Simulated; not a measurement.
# MnCuO2 (C2/m): from the first guess to the electronic structure

Aim: bring MnCuO2 (C2/m) to zero pressure, then compute its bands, density of states and charges.

Method: DFT PBE, scalar-relativistic, plane waves, PAW.

Spin polarisation is switched off on purpose; where the compound carries moments, volume, stiffness and gap are then not the real material's.

## 1. The structure to begin with

The structure is monoclinic, space group C2/m (No. 12). Conventional cell: a = 5.575 Å, b = 2.893 Å, c = 5.875 Å, α = 90.00°, β = 103.97°, γ = 90.00°. Mn (site symmetry 2/m) is surrounded by 6 O at 1.94 to 2.25 Å. Cu (site symmetry 2/m) has 2 O at 1.83 Å as nearest neighbours. O (site symmetry m) is surrounded by 1 Cu at 1.83 Å and 3 Mn at 1.94 to 2.25 Å.

Structure file:

```
Mn Cu O
1.0
     2.78762   -1.44638    0.00000
     2.78762    1.44638    0.00000
    -1.41822    0.00000    5.70080
Mn Cu O
1 1 2
Direct
  0.00000 0.00000 0.00000
  0.50000 0.50000 0.50000
  0.59504 0.59504 0.82003
  0.40496 0.40496 0.17997
```

## 2. Relaxing cell and atoms

File input.yaml:

```yaml
crystal:
  lattice:
    - [2.7876207775, -1.44638316, 0.0]
    - [2.7876207775, 1.44638316, 0.0]
    - [-1.4182248592, 0.0, 5.7007968161]
  atoms:
    - { symbol: Mn, position: [0.0, 0.0, 0.0] }
    - { symbol: Cu, position: [0.5, 0.5, 0.5] }
    - { symbol: O, position: [0.59503922, 0.59503922, 0.82002781] }
    - { symbol: O, position: [0.40496078, 0.40496078, 0.17997219] }
basis:
  ecutwfc: 420
  ecutrho_ratio: 4
kpoints:
  mp_grid: { grid: [14, 14, 6] }
hamiltonian:
  xc: pbe
scf:
  occupations: { method: gaussian, width: 0.05 }
output:
  forces: true
  stress: true
  eigenvalues: true
relax:
  f_tol: 0.01
  max_steps: 60
  cell: { stress_tol: 0.04 }
```

Started as:

```
$ dft run input.yaml --threads 2 --pin off --max-ram 5120MiB --backend cpu --events-out ev --progress --plain --runs-dir out
```

Output:

```text
Warning: RAYON_NUM_THREADS=2 ignored (pool sized by the plan → 2); use --threads N
Engine: dft, aarch64-unknown-linux-gnu
Pseudopotentials: kind: paw
Pseudopotential: Mn, paw, valence charge 15, recommended cutoff 420 eV (normal), Mn.paw
Pseudopotential: Cu, paw, valence charge 19, recommended cutoff 420 eV (normal), Cu.paw
Pseudopotential: O, paw, valence charge 6, recommended cutoff 420 eV (normal), O.paw
Functional definition: PBE
  parameter kappa = 0.804
  parameter beta = 0.06672455060314922
  exchange = pbe_x(kappa = kappa, mu = beta*pi^2/3)
  correlation = pbe_c(beta = beta)
Crystal: 4 atoms, lattice volume = 45.971 Å³
Basis set: ecut = 420 eV, 899 PW (Γ), exchange–correlation on 48×48×80 points (8 copies of the dense FFT grid, shifted against one another)
Bands: 28, of which v1, the nominal top of the filled ones, is band 23 counted from 1 (22 counted from 0)
Symmetry: 4 space group operations
Space group: C2/m (ITA 12), of the structure as read, at distance tolerance 3.6e-5 Å
k-points: 324 of 1176
Non-local potential: Mn, projectors of the file, l = 0: 3, l = 1: 2, l = 2: 3, l = 3: 1
Non-local potential: Cu, projectors of the file, l = 0: 3, l = 1: 2, l = 2: 3, l = 3: 1
Non-local potential: O, projectors of the file, l = 0: 2, l = 1: 2, l = 2: 1
PAW form: soft (Blöchl's): semilocal exchange-correlation on the pseudo side does not see the compensation charge
PAW one-centre angular grid: Mn, 590 points (default); XC on 64 Gauss nodes
PAW one-centre angular grid: Cu, 590 points (default); XC on 64 Gauss nodes
PAW one-centre angular grid: O, 110 points (default); XC on 64 Gauss nodes
Initial density: superposition of atomic densities (neutral atoms: chi_scale 0, normalization atom), corrected by the library's trained network
Initial wavefunctions: pseudopotential atomic-orbital guess
Functional: x = pbe(κ = 0.804, μ = 0.2195149727645171), c = pbe(β = 0.06672455060314922)
SCF iter   1: F=—  HF=-11657.249093 eV  |F-HF|=—  |Δ(HF+E_count)|=         —  Δρ=1.57e-2  dr2=2.71e-2  ethr=1.77e-3  ⟨swp⟩=4.9  Hψ=31513  notcnv=0
preconditioner: auto → LDOS  [metal: Δε(μ)=0.003 eV  Ē_g=8.234 eV  σ=0.050 eV  W_gap=0.03  n_scr=16 (ndim 8)  ℏωp=30.0 eV  f_vac=0.027  D(μ)=7.81/eV (n_scr^D=134)  β→1.0]
SCF iter   2: F=—  HF=-11657.281042 eV  |F-HF|=—  |Δ(HF+E_count)|=   3.19e-2  Δρ=3.88e-2  dr2=1.82e-1  ethr=5.90e-5  ⟨swp⟩=2.0  Hψ=20423  notcnv=0  defer=10
SCF iter   3: F=—  HF=-11657.245900 eV  |F-HF|=—  |Δ(HF+E_count)|=   3.51e-2  Δρ=7.04e-3  dr2=6.94e-3  ethr=5.90e-5  ⟨swp⟩=2.0  Hψ=17802  notcnv=0  defer=10
SCF iter   4: F=—  HF=-11657.244965 eV  |F-HF|=—  |Δ(HF+E_count)|=   9.35e-4  Δρ=3.38e-3  dr2=1.47e-3  ethr=1.51e-5  ⟨swp⟩=2.0  Hψ=10642  notcnv=0  defer=10
SCF iter   5: F=—  HF=-11657.244574 eV  |F-HF|=—  |Δ(HF+E_count)|=   3.91e-4  Δρ=5.95e-4  dr2=5.60e-5  ethr=3.20e-6  ⟨swp⟩=2.0  Hψ=11090  notcnv=0  defer=10
SCF iter   6: F=—  HF=-11657.244494 eV  |F-HF|=—  |Δ(HF+E_count)|=   7.96e-5  Δρ=1.04e-3  dr2=1.23e-4  ethr=1.22e-7  ⟨swp⟩=2.1  Hψ=14832  notcnv=0  defer=10
SCF iter   7: F=—  HF=-11657.244473 eV  |F-HF|=—  |Δ(HF+E_count)|=   2.13e-5  Δρ=1.47e-4  dr2=3.39e-6  ethr=1.22e-7  ⟨swp⟩=1.0  Hψ=9134  notcnv=0  defer=10
SCF iter   8: F=—  HF=-11657.244473 eV  |F-HF|=—  |Δ(HF+E_count)|=   4.48e-7  Δρ=1.13e-4  dr2=1.66e-6  ethr=7.37e-9  ⟨swp⟩=2.6  Hψ=14932  notcnv=0  defer=10
SCF iter   9: F=-11657.244472 eV  HF=-11657.244472 eV  |F-HF|=2.00e-8  |Δ(HF+E_count)|=   2.89e-7  Δρ=1.09e-5  dr2=3.97e-8  ethr=2.17e-10  ⟨swp⟩=3.3  Hψ=34850  notcnv=0
SCF 1 converged in 9 iterations: F = -11657.244472 eV  dr2 = 3.97e-8
relax step   1: F+E_penalty+E_count = -11657.24447242 eV  Δ(F+E_penalty+E_count) = +0.000e0 eV  max|allowed force component| = 6.664e-1 eV/Å  Δτ_max = 0.0000 Å  P = -9.101 GPa  Ω = 45.971 Å³  (9 SCF iters, dr2 threshold 1.00e-7 eV, accepted)
Crystal: 4 atoms, lattice volume = 43.027 Å³
Basis set: ecut = 420 eV, 833 PW (Γ), exchange–correlation on 48×48×80 points (8 copies of the dense FFT grid, shifted against one another)
Initial density: handed on by an earlier stage of this run
Initial wavefunctions: those handed on with the density
iter 1 solved again at ethr=1.72e-4 eV; its pass at ethr=3.10e-3 eV (dr2=7.91e-2 eV) is discarded
SCF iter   1: F=—  HF=-11657.591641 eV  |F-HF|=—  |Δ(HF+E_count)|=         —  Δρ=1.55e-2  dr2=7.93e-2  ethr=1.72e-4  ⟨swp⟩=1.0  Hψ=52651  notcnv=0
preconditioner: auto → LDOS  [metal: Δε(μ)=0.003 eV  Ē_g=8.478 eV  σ=0.050 eV  W_gap=0.03  n_scr=16 (ndim 8)  ℏωp=31.0 eV  f_vac=0.011  D(μ)=7.65/eV (n_scr^D=134)  β→1.0]
SCF iter   2: F=—  HF=-11657.609320 eV  |F-HF|=—  |Δ(HF+E_count)|=   1.77e-2  Δρ=2.37e-2  dr2=9.83e-2  ethr=1.72e-4  ⟨swp⟩=2.6  Hψ=17899  notcnv=0
SCF iter   3: F=—  HF=-11657.588031 eV  |F-HF|=—  |Δ(HF+E_count)|=   2.13e-2  Δρ=7.55e-3  dr2=1.05e-2  ethr=1.72e-4  ⟨swp⟩=2.0  Hψ=15405  notcnv=0  defer=3
SCF iter   4: F=—  HF=-11657.585855 eV  |F-HF|=—  |Δ(HF+E_count)|=   2.18e-3  Δρ=2.29e-3  dr2=7.05e-4  ethr=2.27e-5  ⟨swp⟩=2.1  Hψ=14847  notcnv=0  defer=3
SCF iter   5: F=—  HF=-11657.585782 eV  |F-HF|=—  |Δ(HF+E_count)|=   7.23e-5  Δρ=1.39e-3  dr2=3.14e-4  ethr=1.53e-6  ⟨swp⟩=2.3  Hψ=16219  notcnv=0  defer=3
SCF iter   6: F=—  HF=-11657.585659 eV  |F-HF|=—  |Δ(HF+E_count)|=   1.23e-4  Δρ=6.63e-4  dr2=1.43e-4  ethr=6.82e-7  ⟨swp⟩=1.0  Hψ=9069  notcnv=0  defer=3
SCF iter   7: F=—  HF=-11657.585649 eV  |F-HF|=—  |Δ(HF+E_count)|=   1.01e-5  Δρ=3.16e-4  dr2=3.47e-5  ethr=3.10e-7  ⟨swp⟩=1.0  Hψ=9072  notcnv=0  defer=3
SCF iter   8: F=—  HF=-11657.585647 eV  |F-HF|=—  |Δ(HF+E_count)|=   1.97e-6  Δρ=1.46e-4  dr2=8.08e-6  ethr=7.54e-8  ⟨swp⟩=1.0  Hψ=9075  notcnv=0  defer=3
SCF iter   9: F=—  HF=-11657.585646 eV  |F-HF|=—  |Δ(HF+E_count)|=   5.10e-7  Δρ=4.61e-5  dr2=5.91e-7  ethr=1.76e-8  ⟨swp⟩=1.5  Hψ=9509  notcnv=0  defer=3
SCF iter  10: F=-11657.585646 eV  HF=-11657.585647 eV  |F-HF|=2.12e-7  |Δ(HF+E_count)|=   6.55e-8  Δρ=2.94e-5  dr2=2.49e-7  ethr=8.70e-10  ⟨swp⟩=5.2  Hψ=36373  notcnv=0
SCF 2 converged in 10 iterations: F = -11657.585646 eV  dr2 = 2.49e-7
relax step   2: F+E_penalty+E_count = -11657.58564634 eV  Δ(F+E_penalty+E_count) = -3.412e-1 eV  max|allowed force component| = 7.472e-1 eV/Å  Δτ_max = 0.0287 Å  P = -4.468 GPa  Ω = 43.027 Å³  energy of the carried Pulay correction = +1.063e-2 eV  (10 SCF iters, dr2 threshold 4.00e-7 eV, accepted)
Crystal: 4 atoms, lattice volume = 40.866 Å³
Basis set: ecut = 420 eV, 793 PW (Γ), exchange–correlation on 48×48×80 points (8 copies of the dense FFT grid, shifted against one another)
iter 1 solved again at ethr=9.68e-5 eV; its pass at ethr=3.10e-3 eV (dr2=4.45e-2 eV) is discarded
SCF iter   1: F=—  HF=-11657.848617 eV  |F-HF|=—  |Δ(HF+E_count)|=         —  Δρ=1.64e-2  dr2=4.48e-2  ethr=9.68e-5  ⟨swp⟩=2.0  Hψ=62228  notcnv=0
preconditioner: auto → Kerker (q_TF=auto, 2.783 Å⁻¹)  [metal: Δε(μ)=0.002 eV  Ē_g=8.720 eV  σ=0.050 eV  W_gap=0.02  n_scr=16 (ndim 8)  ℏωp=31.8 eV  f_vac=0.007  D(μ)=8.24/eV (n_scr^D=148)]
SCF iter   2: F=—  HF=-11657.845297 eV  |F-HF|=—  |Δ(HF+E_count)|=   3.32e-3  Δρ=6.65e-3  dr2=9.26e-3  ethr=9.68e-5  ⟨swp⟩=2.0  Hψ=12113  notcnv=0
SCF iter   3: F=—  HF=-11657.845114 eV  |F-HF|=—  |Δ(HF+E_count)|=   1.83e-4  Δρ=3.75e-3  dr2=3.37e-3  ethr=2.01e-5  ⟨swp⟩=2.6  Hψ=14759  notcnv=0
SCF iter   4: F=—  HF=-11657.844931 eV  |F-HF|=—  |Δ(HF+E_count)|=   1.83e-4  Δρ=1.20e-3  dr2=4.37e-4  ethr=7.32e-6  ⟨swp⟩=1.9  Hψ=13027  notcnv=0
SCF iter   5: F=—  HF=-11657.844910 eV  |F-HF|=—  |Δ(HF+E_count)|=   2.15e-5  Δρ=6.14e-4  dr2=1.31e-4  ethr=9.49e-7  ⟨swp⟩=2.5  Hψ=13966  notcnv=0
SCF iter   6: F=—  HF=-11657.844811 eV  |F-HF|=—  |Δ(HF+E_count)|=   9.87e-5  Δρ=4.17e-4  dr2=2.57e-5  ethr=2.85e-7  ⟨swp⟩=2.0  Hψ=14509  notcnv=0
SCF iter   7: F=—  HF=-11657.844807 eV  |F-HF|=—  |Δ(HF+E_count)|=   3.69e-6  Δρ=1.28e-4  dr2=5.58e-6  ethr=5.59e-8  ⟨swp⟩=2.2  Hψ=14675  notcnv=0
SCF iter   8: F=—  HF=-11657.844809 eV  |F-HF|=—  |Δ(HF+E_count)|=   2.18e-6  Δρ=6.13e-5  dr2=1.08e-6  ethr=1.21e-8  ⟨swp⟩=2.4  Hψ=14020  notcnv=0
SCF iter   9: F=-11657.844809 eV  HF=-11657.844810 eV  |F-HF|=2.92e-7  |Δ(HF+E_count)|=   2.08e-7  Δρ=3.76e-5  dr2=2.93e-7  ethr=8.70e-10  ⟨swp⟩=6.5  Hψ=47508  notcnv=0
SCF 3 converged in 9 iterations: F = -11657.844809 eV  dr2 = 2.93e-7
relax step   3: F+E_penalty+E_count = -11657.84480934 eV  Δ(F+E_penalty+E_count) = -2.592e-1 eV  max|allowed force component| = 1.917e-1 eV/Å  Δτ_max = 0.0611 Å  P = -0.946 GPa  Ω = 40.866 Å³  energy of the carried Pulay correction = +1.889e-2 eV  (9 SCF iters, dr2 threshold 4.00e-7 eV, accepted)
[... from here on, the SCF cycles and remarks between the steps are left out ...]
relax step   4: F+E_penalty+E_count = -11657.92924908 eV  Δ(F+E_penalty+E_count) = -8.444e-2 eV  max|allowed force component| = 2.329e-1 eV/Å  Δτ_max = 0.0374 Å  P = -1.061 GPa  Ω = 39.669 Å³  energy of the carried Pulay correction = +2.364e-2 eV  (9 SCF iters, dr2 threshold 4.00e-7 eV, accepted)
relax step   5: F+E_penalty+E_count = -11657.94603727 eV  Δ(F+E_penalty+E_count) = -1.679e-2 eV  max|allowed force component| = 1.335e-2 eV/Å  Δτ_max = 0.0040 Å  P = -0.352 GPa  Ω = 39.390 Å³  energy of the carried Pulay correction = +2.477e-2 eV  (8 SCF iters, dr2 threshold 4.00e-7 eV, accepted)
relax step   6: F+E_penalty+E_count = -11657.94717184 eV  Δ(F+E_penalty+E_count) = -1.135e-3 eV  max|allowed force component| = 7.423e-3 eV/Å  Δτ_max = 0.0007 Å  P = +0.080 GPa  Ω = 39.305 Å³  energy of the carried Pulay correction = +2.512e-2 eV  (6 SCF iters, dr2 threshold 4.00e-7 eV, accepted)
relax step   7: F+E_penalty+E_count = -11657.94714828 eV  Δ(F+E_penalty+E_count) = +2.356e-5 eV  max|allowed force component| = 8.148e-4 eV/Å  Δτ_max = 0.0010 Å  P = -0.001 GPa  Ω = 39.314 Å³  energy of the carried Pulay correction = +2.508e-2 eV  (6 SCF iters, dr2 threshold 8.89e-8 eV, accepted)
relax step   8: F+E_penalty+E_count = -11657.94320630 eV  Δ(F+E_penalty+E_count) = +3.942e-3 eV  max|allowed force component| = 4.898e-3 eV/Å  Δτ_max = 0.0000 Å  P = -0.184 GPa  Ω = 39.314 Å³  stress off target by 5.30e-1 GPa  SCF on the basis re-selected at this cell (its energy is not comparable with the rows above)  (10 SCF iters)
relax step   9: F+E_penalty+E_count = -11657.94397143 eV  Δ(F+E_penalty+E_count) = -7.651e-4 eV  max|allowed force component| = 8.390e-3 eV/Å  Δτ_max = 0.0033 Å  P = -0.051 GPa  Ω = 39.223 Å³  energy of the carried Pulay correction = +3.963e-4 eV  (6 SCF iters, dr2 threshold 4.00e-7 eV, accepted)
relax step  10: F+E_penalty+E_count = -11657.94400465 eV  Δ(F+E_penalty+E_count) = -3.323e-5 eV  max|allowed force component| = 4.385e-4 eV/Å  Δτ_max = 0.0010 Å  P = -0.001 GPa  Ω = 39.217 Å³  energy of the carried Pulay correction = +4.219e-4 eV  (6 SCF iters, dr2 threshold 2.04e-8 eV, accepted)
iter 1 solved again at ethr=2.88e-8 eV; its pass at ethr=3.10e-3 eV (dr2=1.33e-5 eV) is discarded
SCF iter   1: F=—  HF=-11657.943547 eV  |F-HF|=—  |Δ(HF+E_count)|=         —  Δρ=9.47e-5  dr2=1.30e-7  ethr=2.88e-8  ⟨swp⟩=3.0  Hψ=57600  notcnv=0
preconditioner: auto → Kerker (q_TF=auto, 2.802 Å⁻¹)  [metal: Δε(μ)=0.001 eV  Ē_g=8.826 eV  σ=0.050 eV  W_gap=0.01  n_scr=16 (ndim 8)  ℏωp=32.5 eV  f_vac=0.004  D(μ)=5.76/eV (n_scr^D=86)]
SCF iter   2: F=—  HF=-11657.943597 eV  |F-HF|=—  |Δ(HF+E_count)|=   5.04e-5  Δρ=4.83e-5  dr2=3.18e-8  ethr=2.83e-10  ⟨swp⟩=2.0  Hψ=16539  notcnv=0
SCF iter   3: F=—  HF=-11657.943603 eV  |F-HF|=—  |Δ(HF+E_count)|=   5.72e-6  Δρ=6.43e-6  dr2=1.16e-9  ethr=6.90e-11  ⟨swp⟩=2.0  Hψ=11690  notcnv=0
SCF iter   4: F=—  HF=-11657.943603 eV  |F-HF|=—  |Δ(HF+E_count)|=   8.84e-8  Δρ=1.04e-6  dr2=1.82e-10  ethr=2.52e-12  ⟨swp⟩=2.2  Hψ=14639  notcnv=0
SCF iter   5: F=—  HF=-11657.943603 eV  |F-HF|=—  |Δ(HF+E_count)|=  1.36e-10  Δρ=5.12e-7  dr2=4.06e-11  ethr=1.00e-12  ⟨swp⟩=2.0  Hψ=10492  notcnv=0
SCF iter   6: F=-11657.943603 eV  HF=-11657.943603 eV  |F-HF|=0.00e0  |Δ(HF+E_count)|=  2.36e-11  Δρ=1.76e-7  dr2=6.11e-12  ethr=1.00e-12  ⟨swp⟩=5.4  Hψ=40930  notcnv=0
SCF 11 converged in 6 iterations: F = -11657.943603 eV  dr2 = 6.11e-12
relax step  11: F+E_penalty+E_count = -11657.94360297 eV  Δ(F+E_penalty+E_count) = +4.017e-4 eV  max|allowed force component| = 5.718e-4 eV/Å  Δτ_max = 0.0000 Å  P = -0.016 GPa  Ω = 39.217 Å³  stress off target by 3.21e-2 GPa  SCF on the basis re-selected at this cell (its energy is not comparable with the rows above)  (6 SCF iters)
basis re-selected at this cell: Δ(F+E_penalty+E_count) = +4.017e-4 eV, ΔP = -0.015 GPa vs the last step (what re-selecting the basis moved, of the pressure what is left beyond the Pulay correction that the steps carried, after the strain that the cell walked since its last selection, with what the two solves' SCF thresholds leave and, on support functions, any second-order correction that the steps lacked; it is no measure of the basis error at this ecutwfc). This SCF's stress stands 3.21e-2 GPa from its target on what of the cell is left free (relax.cell.stress_tol is 4.00e-2 GPa) and its largest allowed force component is 5.72e-4 eV/Å (relax.f_tol is 1.00e-2 eV/Å): within both
SCF converged after 6 iterations
Free energy (F): -11657.943603 eV
Harris-Foulkes:  -11657.943603 eV  (|F-HF|=0.00e0)
Internal energy: -11657.936402 eV  (E = F + TS)
E sigma→0 (E₀):  -11657.940003 eV
Entropy (-TS):   -0.007201 eV (-1.800 meV/atom)
Fermi energy:    13.615122 eV
--- Per-component energies (eV) ---
  E_band       = -645.738339
  E_kinetic    = 954.550642
  E_local      = -7027.581709  (includes V_loc(G=0)·N_el)
  E_nonlocal   = 727.970924
  E_hartree    = 2983.329787
  E_xc         = -349.692866
  E_vxc        = -448.110954  (∫ρ·V_xc dr)
  E_paw        = -3277.481349  (= ΣΔE_a)
  E_vpaw       = -819.231828  (= ΣTr[D̂ρ^β])
  E_aug_tail   = 0.004977  (compensation charges beyond the density's cutoff)
  E_ewald      = -5669.036808
  E_smearing   = -0.007201  (= −TS)
  E_closure    = -0.000000  (closes the sum)
  Σ components = -11657.943603   (vs F -11657.943603, Δ=0.00e0)
--- Forces (eV/Å), atoms counted from 1 ---
  atom   1  Mn     0.00000000     0.00000000     0.00000000
  atom   2  Cu    -0.00000000     0.00000000    -0.00000000
  atom   3  O     -0.00028568     0.00000000     0.00057181
  atom   4  O      0.00028568    -0.00000000    -0.00057181
  max |Σ_I F_I| component: 1.08e-19 eV/Å
--- Stress (GPa, compression-positive) ---
       -0.029588       0.000000      -0.009865
        0.000000      -0.025552      -0.000000
       -0.009866      -0.000000       0.007449
  P = ⅓ Tr σ = -0.0159 GPa (-0.159 kbar)
--- Band table (eV; the first three rows and the last of 324) ---
  k-point 0: bands = ["-98.8619", "-66.3504", "-56.3790", "-56.1607", "-56.1607", "-35.0746", "-35.0233", "-35.0226", "-7.2880", "-6.0100", "4.6171", "8.1931", "8.1944", "8.7466", "8.8464", "10.9210", "10.9219", "10.9889", "10.9895", "11.4632", "11.4634", "12.2058", "12.6775", "12.6785", "15.6060", "15.8240", "15.8243", "21.0250"]
  k-point 1: bands = ["-98.8619", "-66.3504", "-56.3790", "-56.1607", "-56.1607", "-35.0746", "-35.0233", "-35.0226", "-7.2622", "-6.0480", "4.7905", "8.2157", "8.2170", "8.2346", "8.9735", "10.6855", "10.6862", "10.9894", "10.9900", "11.7124", "11.7128", "12.4860", "12.6735", "12.6745", "15.6935", "15.7863", "15.7866", "20.4192"]
  k-point 2: bands = ["-98.8619", "-66.3504", "-56.3790", "-56.1607", "-56.1607", "-35.0746", "-35.0233", "-35.0226", "-7.2058", "-6.1289", "5.2514", "7.4020", "8.2646", "8.2659", "9.0128", "10.3977", "10.3983", "10.9902", "10.9909", "12.0322", "12.0326", "12.6618", "12.6629", "12.9384", "15.7076", "15.7079", "15.9527", "19.5563"]
  k-point 323: bands = ["-98.8587", "-66.3177", "-56.3752", "-56.1954", "-56.1697", "-35.2751", "-35.0808", "-35.0265", "-5.8322", "-5.6568", "5.7206", "6.5028", "7.4987", "7.5946", "8.3337", "9.4461", "10.0130", "11.2454", "11.8138", "11.9087", "11.9173", "12.7824", "13.6832", "14.0048", "15.5952", "15.8427", "16.3309", "19.8138"]
--- Relaxed structure (9 steps of the walk, 9 accepted, 2 SCFs on fresh bases) ---
  F+E_penalty+E_count = -11657.94360297 eV   max|allowed force component| = 5.718e-4 eV/Å   (the final SCF, on the basis selected at the relaxed cell)
  cell:  # Å, volume = 39.2173 Å³
    - [2.3723805087558674, -1.3706791668959992, -0.08130084959544107]
    - [2.3723805087558674, 1.3706791668959992, -0.08130084959544107]
    - [-1.3732314913193135, 0.0, 6.0772026817354154]
  atoms:
    - { symbol: Mn, position: [-1.9351565626315944e-20, -1.9351565626315944e-20, -7.607372846010136e-20] }
    - { symbol: Cu, position: [0.4999999999999999, 0.4999999999999999, 0.5] }
    - { symbol: O, position: [0.6040817314813611, 0.6040817314813611, 0.8121118189052661] }
    - { symbol: O, position: [0.39591826851863854, 0.39591826851863854, 0.18788818109473426] }
```

Run time: 2.2 min. Hardware: 2 threads of Arm Neoverse V2, shared host; peak memory 0.62 GiB.

Step by step:

```csv
step,energy from step 1 (meV/atom),largest force component (eV/Å),pressure (GPa),volume (Å³/atom)
1,0.0,0.666,-9.10,11.493
2,-85.3,0.747,-4.47,10.757
3,-150.1,0.192,-0.95,10.217
4,-171.2,0.233,-1.06,9.917
5,-175.4,0.013,-0.35,9.848
6,-175.7,0.007,0.08,9.826
7,-175.7,0.001,0.00,9.828
8,-174.7,0.005,-0.18,9.828
9,-174.9,0.008,-0.05,9.806
10,-174.9,0.000,0.00,9.804
11,-174.8,0.001,-0.02,9.804
```

Step 1 is the start. Step 8 repeats a cell on a basis chosen anew, so the energy can jump there without a move. Step 11 repeats the geometry before it on a plane-wave basis chosen anew for the final cell, which shifts the energy by +0.1 meV/atom.

This gives: volume 9.804 Å³/atom, pressure -0.02 GPa, a metal on this mesh.

(Part 1 of 2 ends here.)
